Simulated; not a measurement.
# C3H7ClOZn: single points with varied inputs, part 2 of 2

Gaussian basis; the settings change from run to run. The steps go on from the part before.

## Step 7: PBE0-DH/def2-mTZVPP

Set apart from the defaults: multiplicity 3.

Input file in.yaml:

```yaml
crystal:
  periodic: [false, false, false]
  atoms:
    - {symbol: C, position_ang: [-0.643844, -0.255586, 1.259514]}
    - {symbol: C, position_ang: [0.600884, 0.101827, 0.468938]}
    - {symbol: C, position_ang: [0.923152, -0.949328, -0.576631]}
    - {symbol: O, position_ang: [0.492419, 1.380799, -0.107047]}
    - {symbol: Zn, position_ang: [-0.749322, 1.786143, -1.302539]}
    - {symbol: Cl, position_ang: [-2.145403, 2.424911, -2.715278]}
    - {symbol: H, position_ang: [-0.527870, -1.205824, 1.787202]}
    - {symbol: H, position_ang: [-1.505857, -0.354773, 0.586414]}
    - {symbol: H, position_ang: [-0.867432, 0.522802, 1.991262]}
    - {symbol: H, position_ang: [1.447213, 0.162698, 1.168180]}
    - {symbol: H, position_ang: [0.084128, -1.059019, -1.276485]}
    - {symbol: H, position_ang: [1.103265, -1.927497, -0.123172]}
    - {symbol: H, position_ang: [1.809167, -0.661952, -1.145558]}
basis:
  gaussian: {orbitals: def2-mTZVPP}
magnetization: {spin_polarized: true, initial_magnetization: 2}
hamiltonian: {xc: {name: PBE0-DH}}
output: {forces: true}
```

Launch:

```console
$ dft run in.yaml --threads 2 --pin off --events-out ev --progress --plain --max-ram 32768MiB --backend cpu
```

What it wrote (excerpt; [...] marks lines left out):

```text
Functional definition: PBE0-DH
  name "PBE0-DH"
  cite "Brémond & Adamo, J. Chem. Phys. 135, 024106 (2011) doi:10.1063/1.3604569"
  cite "Perdew, Burke & Ernzerhof, Phys. Rev. Lett. 77, 3865 (1996) doi:10.1103/PhysRevLett.77.3865"
[...]
1684 factors; integrals over basis functions are off by at most 1.0e-3 eV
[...]
mean field -66188.48244231 eV, -2432.3818655901 hartree, gradient 7.0e-6 eV, S^2 2.007574; 4 other end points of the search recorded, 0 dependent functions left out
14 core orbitals not correlated: weight in the atoms' cores, before any rotation towards them, 1.000 or more for the frozen orbitals, at most 0.000 for the correlated occupied ones
reference -66188.48246694 eV, -2432.3818664952 hartree; 27, 25 occupied and 135, 137 virtual orbitals, 1684 factors
second order -42.68486900 eV of doubles, -0.00000000 eV of singles
[...]
Atom 3 at     0.492419     1.380799    -0.107047 Å, force     3.245165    -1.727295     3.363024 eV/Å
Atom 4 at    -0.749322     1.786143    -1.302539 Å, force    -2.452525     0.651331    -2.312161 eV/Å
Atom 5 at    -2.145403     2.424911    -2.715278 Å, force    -1.323119     0.741543    -1.388266 eV/Å
Atom 6 at    -0.527870    -1.205824     1.787202 Å, force     0.368540     0.124759    -0.133186 eV/Å
Atom 7 at    -1.505857    -0.354773     0.586414 Å, force     0.203688     0.059368     0.215637 eV/Å
Atom 8 at    -0.867432     0.522802     1.991262 Å, force    -0.009750    -0.128910    -0.077584 eV/Å
Atom 9 at     1.447213     0.162698     1.168180 Å, force    -0.184890    -0.054802    -0.144513 eV/Å
Atom 10 at     0.084128    -1.059019    -1.276485 Å, force     0.258927     0.035247     0.147905 eV/Å
Atom 11 at     1.103265    -1.927497    -0.123172 Å, force     0.001192     0.289573     0.295718 eV/Å
Atom 12 at     1.809167    -0.661952    -1.145558 Å, force    -0.115905    -0.081799     0.048329 eV/Å
Dipole moment:     0.880412    -0.970708     1.105290 e Å
```

Wall time 69 s (2 threads of AMD EPYC 7R13, shared host); peak memory 1.1 GiB.

Largest force 4.982 eV/Å, dipole 8.23 D, ⟨S²⟩ 2.008.

## Step 8: r2SCAN/aug-cc-pVDZ

Options: D3(BJ) with three-body dispersion, high accuracy.

Changes to in.yaml since step 7:

```diff
@@ -17,5 +17,5 @@
 basis:
-  gaussian: {orbitals: def2-mTZVPP}
-magnetization: {spin_polarized: true, initial_magnetization: 2}
-hamiltonian: {xc: {name: PBE0-DH}}
+  gaussian: {orbitals: aug-cc-pVDZ}
+hamiltonian: {xc: {name: r2SCAN}, dispersion: d3bjatm}
+accuracy: high
 output: {forces: true}
```

The command is unchanged.

What it wrote (excerpt; [...] marks lines left out):

```text
Functional definition: r2SCAN
  name "r2SCAN"
  cite "Furness, Kaplan, Ning, Perdew & Sun, J. Phys. Chem. Lett. 11, 8208 (2020) doi:10.1021/acs.jpclett.0c02405"
  cite "Furness, Kaplan, Ning, Perdew & Sun, J. Phys. Chem. Lett. 11, 9248 (2020) doi:10.1021/acs.jpclett.0c03077"
  parent r2scan
[...]
4814 factors; integrals over basis functions are off by at most 4.4e-9 eV
[...]
mean field -66214.74073721 eV, -2433.3468401290 hartree, gradient 5.7e-8 eV, S^2 0.000000; 0 other end points of the search recorded, 0 dependent functions left out
[...]
reference -66214.74074089 eV, -2433.3468402644 hartree; 40, 40 occupied and 201, 201 virtual orbitals, 4814 factors
Total energy: -66214.82735814 eV, -2433.3500233896 hartree
Atom 0 at    -0.643844    -0.255586     1.259514 Å, force    -0.021566     0.018220     0.026631 eV/Å
[...]
Atom 3 at     0.492419     1.380799    -0.107047 Å, force    -0.026350     0.598708    -0.249423 eV/Å
Atom 4 at    -0.749322     1.786143    -1.302539 Å, force    -0.009971    -0.074173     0.019275 eV/Å
Atom 5 at    -2.145403     2.424911    -2.715278 Å, force     0.045031    -0.002753     0.038737 eV/Å
Atom 6 at    -0.527870    -1.205824     1.787202 Å, force     0.033054    -0.202042     0.111067 eV/Å
Atom 7 at    -1.505857    -0.354773     0.586414 Å, force    -0.169503    -0.011570    -0.152182 eV/Å
Atom 8 at    -0.867432     0.522802     1.991262 Å, force    -0.045456     0.161970     0.151400 eV/Å
Atom 9 at     1.447213     0.162698     1.168180 Å, force     0.189319     0.051708     0.142472 eV/Å
Atom 10 at     0.084128    -1.059019    -1.276485 Å, force    -0.180519    -0.006197    -0.139032 eV/Å
Atom 11 at     1.103265    -1.927497    -0.123172 Å, force     0.039175    -0.204166     0.104534 eV/Å
Atom 12 at     1.809167    -0.661952    -1.145558 Å, force     0.183910     0.060412    -0.117448 eV/Å
Dipole moment:     0.150859    -0.329523     0.251998 e Å
```

Run time: 62 s. Hardware: 2 threads of AMD EPYC 7R13, shared host; peak memory 2 GiB.

Largest force 0.649 eV/Å, dipole 2.12 D.

## Step 9: B97/def2-TZVPD

This run has atoms shaken by 0.15 Å, a point charge of 0.50 e beside it, high accuracy.

Input file in.yaml:

```yaml
crystal:
  periodic: [false, false, false]
  atoms:
    - {symbol: C, position_ang: [-0.607987, -0.293149, 1.309639]}
    - {symbol: C, position_ang: [0.487307, 0.129122, 0.278683]}
    - {symbol: C, position_ang: [1.003538, -0.988121, -0.763622]}
    - {symbol: O, position_ang: [0.644148, 1.250273, 0.032171]}
    - {symbol: Zn, position_ang: [-0.400319, 1.778658, -1.180440]}
    - {symbol: Cl, position_ang: [-2.404665, 2.743329, -2.772365]}
    - {symbol: H, position_ang: [-0.585665, -1.438237, 1.800995]}
    - {symbol: H, position_ang: [-1.475696, -0.361739, 0.673748]}
    - {symbol: H, position_ang: [-0.947946, 0.503882, 1.941322]}
    - {symbol: H, position_ang: [1.535342, 0.105138, 1.115765]}
    - {symbol: H, position_ang: [0.022962, -0.957784, -1.277889]}
    - {symbol: H, position_ang: [1.410367, -2.003973, -0.027465]}
    - {symbol: H, position_ang: [1.859974, -0.498301, -1.135682]}
basis:
  gaussian: {orbitals: def2-TZVPD, point_charges: [{charge: 0.50, position_ang: [6.550, -0.303, 0.813]}]}
hamiltonian: {xc: {name: B97}}
accuracy: high
output: {forces: true}
```

Launch:

```console
$ dft run in.yaml --threads 2 --pin off --events-out ev --progress --plain --max-ram 32768MiB --backend cuda --devices 0, --max-vram 18GiB
```

What it wrote (excerpt; [...] marks lines left out):

```text
Functional definition: B97
  name "B97"
  cite "Becke, J. Chem. Phys. 107, 8554 (1997) doi:10.1063/1.475007"
[...]
      + integral(e_c_pw_opposite_spin*poly(b97_u_opposite, cos0, cos1, cos2))
5139 factors; integrals over basis functions are off by at most 5.9e-9 eV
[...]
mean field -66206.99595299 eV, -2433.0622245589 hartree, gradient 3.4e-8 eV, S^2 0.000000; 0 other end points of the search recorded, 0 dependent functions left out
[...]
reference -66206.99595667 eV, -2433.0622246941 hartree; 40, 40 occupied and 271, 271 virtual orbitals, 5139 factors
Total energy: -66206.99595667 eV, -2433.0622246941 hartree
Atom 0 at    -0.607987    -0.293149     1.309639 Å, force    -0.780080    -3.019525    -1.221866 eV/Å
Atom 1 at     0.487307     0.129122     0.278683 Å, force     5.237994   -15.208713     9.773199 eV/Å
[...]
Atom 3 at     0.644148     1.250273     0.032171 Å, force     1.665774    13.389148    -2.948201 eV/Å
Atom 4 at    -0.400319     1.778658    -1.180440 Å, force    -4.900919     3.192326    -4.892866 eV/Å
Atom 5 at    -2.404665     2.743329    -2.772365 Å, force     1.975827    -0.915439     1.477205 eV/Å
Atom 6 at    -0.585665    -1.438237     1.800995 Å, force     0.453614     3.377977    -1.118832 eV/Å
Atom 7 at    -1.475696    -0.361739     0.673748 Å, force    -1.263970    -0.441583    -0.647973 eV/Å
Atom 8 at    -0.947946     0.503882     1.941322 Å, force     0.666427     0.353107     1.041501 eV/Å
Atom 9 at     1.535342     0.105138     1.115765 Å, force    -1.345900    -1.271176    -0.725676 eV/Å
Atom 10 at     0.022962    -0.957784    -1.277889 Å, force     0.842858    -1.491107    -1.264778 eV/Å
Atom 11 at     1.410367    -2.003973    -0.027465 Å, force    -1.831988     2.840999    -2.797484 eV/Å
Atom 12 at     1.859974    -0.498301    -1.135682 Å, force     0.767400     0.130343    -1.341354 eV/Å
Dipole moment:     0.487223    -0.398372     0.464738 e Å
```

Run time: 17 s. Hardware: 1 × H100 (card shared with other runs) with 2 threads of AMD EPYC 7R13, shared host; peak host memory 1.6 GiB.

Largest force 18.822 eV/Å, dipole 3.76 D.

## Step 10: The runs in one table

```csv
level,charge,multiplicity,geometry,functions,energy (eV),time
revPBE/6-31G*,0,1,relaxed,129,-66199.971,2.5 s
B2GP-PLYP/cc-pVDZ,0,1,scaled,152,-66193.647,8.1 s
revPBE/pcseg-2,1,2,relaxed,308,-66204.914,46 s
CAM-B3LYP/cc-pVDZ,0,1,relaxed,152,-66219.075,20 s
revPBE0/ANO-RCC-VTZP,0,1,relaxed,311,-66702.840,13 s
PBE0-DH/def2-mTZVPP,0,3,relaxed,176,-66193.818,69 s
r2SCAN/aug-cc-pVDZ,0,1,relaxed,241,-66214.827,62 s
B97/def2-TZVPD,0,1,"shaken, point charge",311,-66206.996,17 s
```

## Step 11: What came out

The summary covers parts 1 to 2.

| quantity | value |
| --- | --- |
| runs | 8 |
| quickest | revPBE/6-31G*, 2.5 s |
| slowest | PBE0-DH/def2-mTZVPP, 69 s |
| spread of total energies, same state and geometry | 502.9 eV |
| dipole, same state and geometry | 2.02 to 2.12 D |

PBE0-DH/def2-mTZVPP took 28 times as long as revPBE/6-31G*. The jobs differ in tasks and options as well as level. The totals spread over 503 eV; they can't be compared across methods or bases. Some of these runs are scalar-relativistic and others not, which shifts the totals of all-electron atoms past neon by eV; core potentials, where a basis has them, take the core out of the total altogether. At the PBE0-D4/def2-TZVP geometry and in the same state, runs without warnings or point charges leave forces up to 0.65 eV/Å (r2SCAN/aug-cc-pVDZ).
